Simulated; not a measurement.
# C2H7NO3W: single points with varied inputs, part 2 of 2

Gaussian basis; the settings change from run to run. Earlier steps stand in the parts before.

## (5) BHLYP/def2-mTZVPP

This run has coordinates scaled by 1.05, D3(BJ) with three-body dispersion.

The input, in.yaml:

```yaml
crystal:
  periodic: [false, false, false]
  atoms:
    - {symbol: C, position_ang: [-0.504209, 0.677796, 2.346625]}
    - {symbol: N, position_ang: [-0.623212, 0.336865, 0.899926]}
    - {symbol: W, position_ang: [-0.580184, 0.728484, -0.894241]}
    - {symbol: O, position_ang: [-0.181146, 2.470337, -1.098405]}
    - {symbol: O, position_ang: [-2.373631, 0.347063, -1.681651]}
    - {symbol: O, position_ang: [0.814787, -0.380365, -1.729376]}
    - {symbol: C, position_ang: [1.799744, -1.390488, -1.303656]}
    - {symbol: H, position_ang: [-1.487683, 0.443275, 2.894087]}
    - {symbol: H, position_ang: [0.322047, 0.048498, 2.839448]}
    - {symbol: H, position_ang: [-0.256533, 1.790434, 2.502835]}
    - {symbol: H, position_ang: [-3.123687, -0.091211, -1.174267]}
    - {symbol: H, position_ang: [2.853720, -0.935404, -1.326100]}
    - {symbol: H, position_ang: [1.574712, -1.768926, -0.242493]}
    - {symbol: H, position_ang: [1.765255, -2.276348, -2.032723]}
basis:
  gaussian: {orbitals: def2-mTZVPP}
hamiltonian: {xc: {name: BHLYP}, dispersion: d3bjatm}
```

Started as:

```console
> dft run in.yaml --threads 2 --pin off --events-out ev --progress --plain --max-ram 32768MiB --backend cpu
```

The log of the run:

```text
Functional definition: BHLYP
  name "BHLYP"
  cite "Becke, J. Chem. Phys. 98, 1372 (1993) doi:10.1063/1.464304"
  cite "Becke, Phys. Rev. A 38, 3098 (1988) doi:10.1103/PhysRevA.38.3098"
  cite "Lee, Yang & Parr, Phys. Rev. B 37, 785 (1988) doi:10.1103/PhysRevB.37.785"
  parameter a = 0.5
  exchange = (1 - a)*b88_x + a*exact_x
  correlation = lyp_c
2059 factors; their error is unknown
mean field evaluation 1: about -11619.2191 eV, gradient 1.1e2 eV
mean field evaluation 2: about -11468.8616 eV, gradient 3.0e2 eV
mean field evaluation 4: about -11639.6827 eV, gradient 2.9e1 eV
mean field evaluation 8: about -11641.0885 eV, gradient 2.6e-1 eV
mean field evaluation 16: about -11641.1505 eV, gradient 1.9e-3 eV
mean field -11641.15045964 eV, -427.8043887365 hartree, gradient 3.8e-5 eV, S^2 0.000000; 0 other end points of the search recorded, 0 dependent functions left out
reference -11641.15067200 eV, -427.8043965407 hartree; 32, 32 occupied and 173, 173 virtual orbitals, 2059 factors
Total energy: -11641.60232117 eV, -427.8209943415 hartree
```

Wall time 9.6 s (2 threads, shared host).

## (6) HSE06/def2-TZVP

Options: atoms shaken by 0.08 Å, high accuracy, the search for lower states set to light.

The input, in.yaml:

```yaml
crystal:
  periodic: [false, false, false]
  atoms:
    - {symbol: C, position_ang: [-0.339841, 0.722111, 2.301103]}
    - {symbol: N, position_ang: [-0.641986, 0.194657, 0.894773]}
    - {symbol: W, position_ang: [-0.515788, 0.789941, -0.852351]}
    - {symbol: O, position_ang: [-0.164656, 2.282469, -1.064687]}
    - {symbol: O, position_ang: [-2.227969, 0.300468, -1.603264]}
    - {symbol: O, position_ang: [0.546654, -0.349436, -1.674405]}
    - {symbol: C, position_ang: [1.715868, -1.417068, -1.166611]}
    - {symbol: H, position_ang: [-1.251665, 0.365555, 2.745740]}
    - {symbol: H, position_ang: [0.289771, 0.033038, 2.774191]}
    - {symbol: H, position_ang: [-0.196179, 1.666333, 2.590629]}
    - {symbol: H, position_ang: [-2.967012, -0.149726, -1.164962]}
    - {symbol: H, position_ang: [2.661428, -0.853121, -1.333824]}
    - {symbol: H, position_ang: [1.631086, -1.641534, -0.260042]}
    - {symbol: H, position_ang: [1.617917, -2.212115, -1.967758]}
basis:
  gaussian: {orbitals: def2-TZVP}
hamiltonian: {xc: {name: HSE06}}
accuracy: high
scf: {lower_state_search: light}
```

Same command.

The log of the run, shortened:

```text
Functional definition: HSE06
  name "HSE06"
  cite "Heyd, Scuseria & Ernzerhof, J. Chem. Phys. 118, 8207 (2003) doi:10.1063/1.1564060"
  cite "Krukau, Vydrov, Izmaylov & Scuseria, J. Chem. Phys. 125, 224106 (2006) doi:10.1063/1.2404663"
  cite "Heyd & Scuseria, J. Chem. Phys. 120, 7274 (2004) doi:10.1063/1.1668634"
  cite "Ernzerhof & Perdew, J. Chem. Phys. 109, 3313 (1998) doi:10.1063/1.476928"
  cite "Perdew, Burke & Ernzerhof, Phys. Rev. Lett. 77, 3865 (1996) doi:10.1103/PhysRevLett.77.3865"
  parent pbe
[...]
  # The whole range is PBE's own exchange, as in plane waves. The composition of these papers is wPBEh.
[...]
4969 factors; integrals over basis functions are off by at most 5.2e-8 eV
135 factors; integrals over basis functions are off by at most 1.7e-9 eV
[...]
mean field -11638.08436440 eV, -427.6917118148 hartree, gradient 9.1e-8 eV, S^2 0.000000; 0 other end points of the search recorded, 0 dependent functions left out
reference -11638.08436974 eV, -427.6917120111 hartree; 32, 32 occupied and 236, 236 virtual orbitals, 4969 factors
Total energy: -11638.08436974 eV, -427.6917120111 hartree
```

It took 67 s on 2 threads, shared host; peak memory 2.3 GiB.

## (7) wB97M-V/def2-mTZVP

This run has unrestricted orbitals, the search for lower states set to off.

The input, in.yaml:

```yaml
crystal:
  periodic: [false, false, false]
  atoms:
    - {symbol: C, position_ang: [-0.480199, 0.645520, 2.234881]}
    - {symbol: N, position_ang: [-0.593535, 0.320824, 0.857072]}
    - {symbol: W, position_ang: [-0.552557, 0.693794, -0.851658]}
    - {symbol: O, position_ang: [-0.172520, 2.352702, -1.046100]}
    - {symbol: O, position_ang: [-2.260601, 0.330537, -1.601573]}
    - {symbol: O, position_ang: [0.775987, -0.362253, -1.647024]}
    - {symbol: C, position_ang: [1.714042, -1.324274, -1.241577]}
    - {symbol: H, position_ang: [-1.416841, 0.422166, 2.756274]}
    - {symbol: H, position_ang: [0.306711, 0.046188, 2.704236]}
    - {symbol: H, position_ang: [-0.244317, 1.705175, 2.383653]}
    - {symbol: H, position_ang: [-2.974940, -0.086867, -1.118350]}
    - {symbol: H, position_ang: [2.717828, -0.890861, -1.262952]}
    - {symbol: H, position_ang: [1.499725, -1.684691, -0.230945]}
    - {symbol: H, position_ang: [1.681195, -2.167950, -1.935927]}
basis:
  gaussian: {orbitals: def2-mTZVP}
magnetization: {spin_polarized: true, initial_magnetization: 0}
hamiltonian: {xc: {name: wB97M-V}}
scf: {lower_state_search: off}
output: {forces: true}
```

Launched as before.

The log of the run, shortened:

```text
Functional definition: wB97M-V
  name "wB97M-V"
  cite "Mardirossian & Head-Gordon, J. Chem. Phys. 144, 214110 (2016) doi:10.1063/1.4952647"
  cite "Becke, J. Chem. Phys. 107, 8554 (1997) doi:10.1063/1.475007"
  cite "Vydrov & Van Voorhis, J. Chem. Phys. 133, 244103 (2010) doi:10.1063/1.3521275"
  # Of w^i u^j: cxij and so on, Table III.
[...]
  gx(w, u) = 1 - cx + cx01*u + cx10*w
  gss(w, u) = css00 + css04*u^4 + css10*w + css20*w^2 + css43*w^4*u^3
  gos(w, u) = cos00 + cos10*w + (cos20 + cos21*u)*w^2 + (cos60 + cos61*u)*w^6
[...]
      + integral(e_c_pw_mod_opposite_spin*gos(b97_w_opposite, b97_u_opposite)) + vv10(b, c)
[...]
1632 factors; their error is unknown
498 factors; integrals over basis functions are off by at most 1.1e-5 eV
[...]
Atom 6 at     1.714042    -1.324274    -1.241577 Å, force     0.291022    -0.299562     0.133456 eV/Å
Atom 7 at    -1.416841     0.422166     2.756274 Å, force     0.071276     0.019143    -0.048648 eV/Å
Atom 8 at     0.306711     0.046188     2.704236 Å, force    -0.058657     0.046879    -0.042423 eV/Å
Atom 9 at    -0.244317     1.705175     2.383653 Å, force    -0.014687    -0.063682    -0.009024 eV/Å
Atom 10 at    -2.974940    -0.086867    -1.118350 Å, force    -0.153719    -0.125369     0.175613 eV/Å
Atom 11 at     2.717828    -0.890861    -1.262952 Å, force    -0.061485    -0.041265     0.007901 eV/Å
Atom 12 at     1.499725    -1.684691    -0.230945 Å, force     0.012713     0.013751    -0.043745 eV/Å
Atom 13 at     1.681195    -2.167950    -1.935927 Å, force     0.010611     0.052941     0.056801 eV/Å
Dipole moment:    -0.019241    -0.704488     0.494074 e Å
Checks for a lower state left out: stability, starts, cluster_reference, orbital_swaps, neighbouring_geometries, increment
```

Wall time 40 s (2 threads, shared host); peak memory 0.89 GiB.

Largest force 0.522 eV/Å, dipole 4.13 D, ⟨S²⟩ 0.000.

## (8) PBE0-DH/def2-mTZVP

This run has atoms shaken by 0.08 Å.

The input, in.yaml:

```yaml
crystal:
  periodic: [false, false, false]
  atoms:
    - {symbol: C, position_ang: [-0.424581, 0.607103, 2.326782]}
    - {symbol: N, position_ang: [-0.646271, 0.343570, 0.849359]}
    - {symbol: W, position_ang: [-0.575402, 0.793029, -0.959025]}
    - {symbol: O, position_ang: [-0.129175, 2.352687, -1.091257]}
    - {symbol: O, position_ang: [-2.349378, 0.413174, -1.587213]}
    - {symbol: O, position_ang: [0.775567, -0.373245, -1.643160]}
    - {symbol: C, position_ang: [1.673815, -1.436517, -1.320261]}
    - {symbol: H, position_ang: [-1.367283, 0.359231, 2.772420]}
    - {symbol: H, position_ang: [0.395974, 0.076815, 2.708584]}
    - {symbol: H, position_ang: [-0.103719, 1.565362, 2.379247]}
    - {symbol: H, position_ang: [-2.913043, -0.170142, -1.123369]}
    - {symbol: H, position_ang: [2.620081, -0.993773, -1.328549]}
    - {symbol: H, position_ang: [1.510438, -1.564098, -0.239787]}
    - {symbol: H, position_ang: [1.615495, -2.135222, -2.042386]}
basis:
  gaussian: {orbitals: def2-mTZVP}
hamiltonian: {xc: {name: PBE0-DH}}
output: {forces: true}
```

Same command.

The log of the run, shortened:

```text
Functional definition: PBE0-DH
  name "PBE0-DH"
  cite "Brémond & Adamo, J. Chem. Phys. 135, 024106 (2011) doi:10.1063/1.3604569"
  cite "Perdew, Burke & Ernzerhof, Phys. Rev. Lett. 77, 3865 (1996) doi:10.1103/PhysRevLett.77.3865"
[...]
1804 factors; integrals over basis functions are off by at most 1.0e-3 eV
[...]
mean field -11629.86939533 eV, -427.3898172700 hartree, gradient 7.6e-6 eV, S^2 0.000000; 0 other end points of the search recorded, 0 dependent functions left out
6 core orbitals not correlated: weight in the atoms' cores, before any rotation towards them, 1.000 or more for the frozen orbitals, at most 0.000 for the correlated occupied ones
reference -11629.86942137 eV, -427.3898182268 hartree; 26, 26 occupied and 154, 154 virtual orbitals, 1804 factors
second order -50.22532244 eV of doubles, -0.00000000 eV of singles
[...]
Atom 4 at    -2.349378     0.413174    -1.587213 Å, force     1.053159     1.261674    -1.194324 eV/Å
Atom 5 at     0.775567    -0.373245    -1.643160 Å, force    -0.829419     0.690353    -0.734802 eV/Å
Atom 6 at     1.673815    -1.436517    -1.320261 Å, force    -1.188820     4.375996     3.341611 eV/Å
Atom 7 at    -1.367283     0.359231     2.772420 Å, force    -0.148356     0.185910     0.740691 eV/Å
Atom 8 at     0.395974     0.076815     2.708584 Å, force     0.797929    -1.561033     0.360080 eV/Å
Atom 9 at    -0.103719     1.565362     2.379247 Å, force     0.185122     3.402956     0.687753 eV/Å
Atom 10 at    -2.913043    -0.170142    -1.123369 Å, force    -0.786552    -0.835645     0.827483 eV/Å
Atom 11 at     2.620081    -0.993773    -1.328549 Å, force     1.846796     0.484741    -0.437824 eV/Å
Atom 12 at     1.510438    -1.564098    -0.239787 Å, force    -0.203953    -1.506349    -0.539766 eV/Å
Atom 13 at     1.615495    -2.135222    -2.042386 Å, force    -0.517488    -2.995683    -1.719813 eV/Å
Dipole moment:     0.130376    -0.573734     0.397389 e Å
```

It took 53 s on 2 threads, shared host.

Largest force 9.607 eV/Å, dipole 3.41 D.

## (9) The runs in one table

| level | charge | multiplicity | geometry | functions | energy (eV) | time |
| --- | --- | --- | --- | --- | --- | --- |
| wB97X-V/def2-TZVPD | 0 | 1 | shaken | 337 | -11648.576 | 41 s |
| RPBE/def2-TZVPP | 0 | 1 | scaled | 340 | -11657.253 | 13 s |
| BHLYP/def2-mTZVPP | 0 | 1 | scaled | 205 | -11638.638 | 18 s |
| BHLYP/def2-mTZVPP | 0 | 1 | scaled | 205 | -11641.602 | 9.6 s |
| HSE06/def2-TZVP | 0 | 1 | shaken | 268 | -11638.084 | 67 s |
| wB97M-V/def2-mTZVP | 0 | 1 | relaxed | 186 | -11645.578 | 40 s |
| PBE0-DH/def2-mTZVP | 0 | 1 | shaken | 186 | -11636.148 | 53 s |

## (10) Summary of results

What follows sums up all 2 parts.

| quantity | value |
| --- | --- |
| runs | 7 |
| quickest | BHLYP/def2-mTZVPP, 9.6 s |
| slowest | HSE06/def2-TZVP, 67 s |

What this shows: The runs differ in state or geometry as well as level, so their energies can't be set against each other. HSE06/def2-TZVP took 7 times as long as BHLYP/def2-mTZVPP. The jobs differ in tasks and options as well as level. At the PBE0-D4/def2-TZVP geometry and in the same state, runs without warnings or point charges leave forces up to 0.52 eV/Å (wB97M-V/def2-mTZVP), against 12.7 eV/Å where the atoms were moved.

Hardware used for the timed runs behind this: 2 threads (processor not recorded), plus one NVIDIA H100 GPU for 2 of the runs. Some GPUs were shared, and the program was a development build.
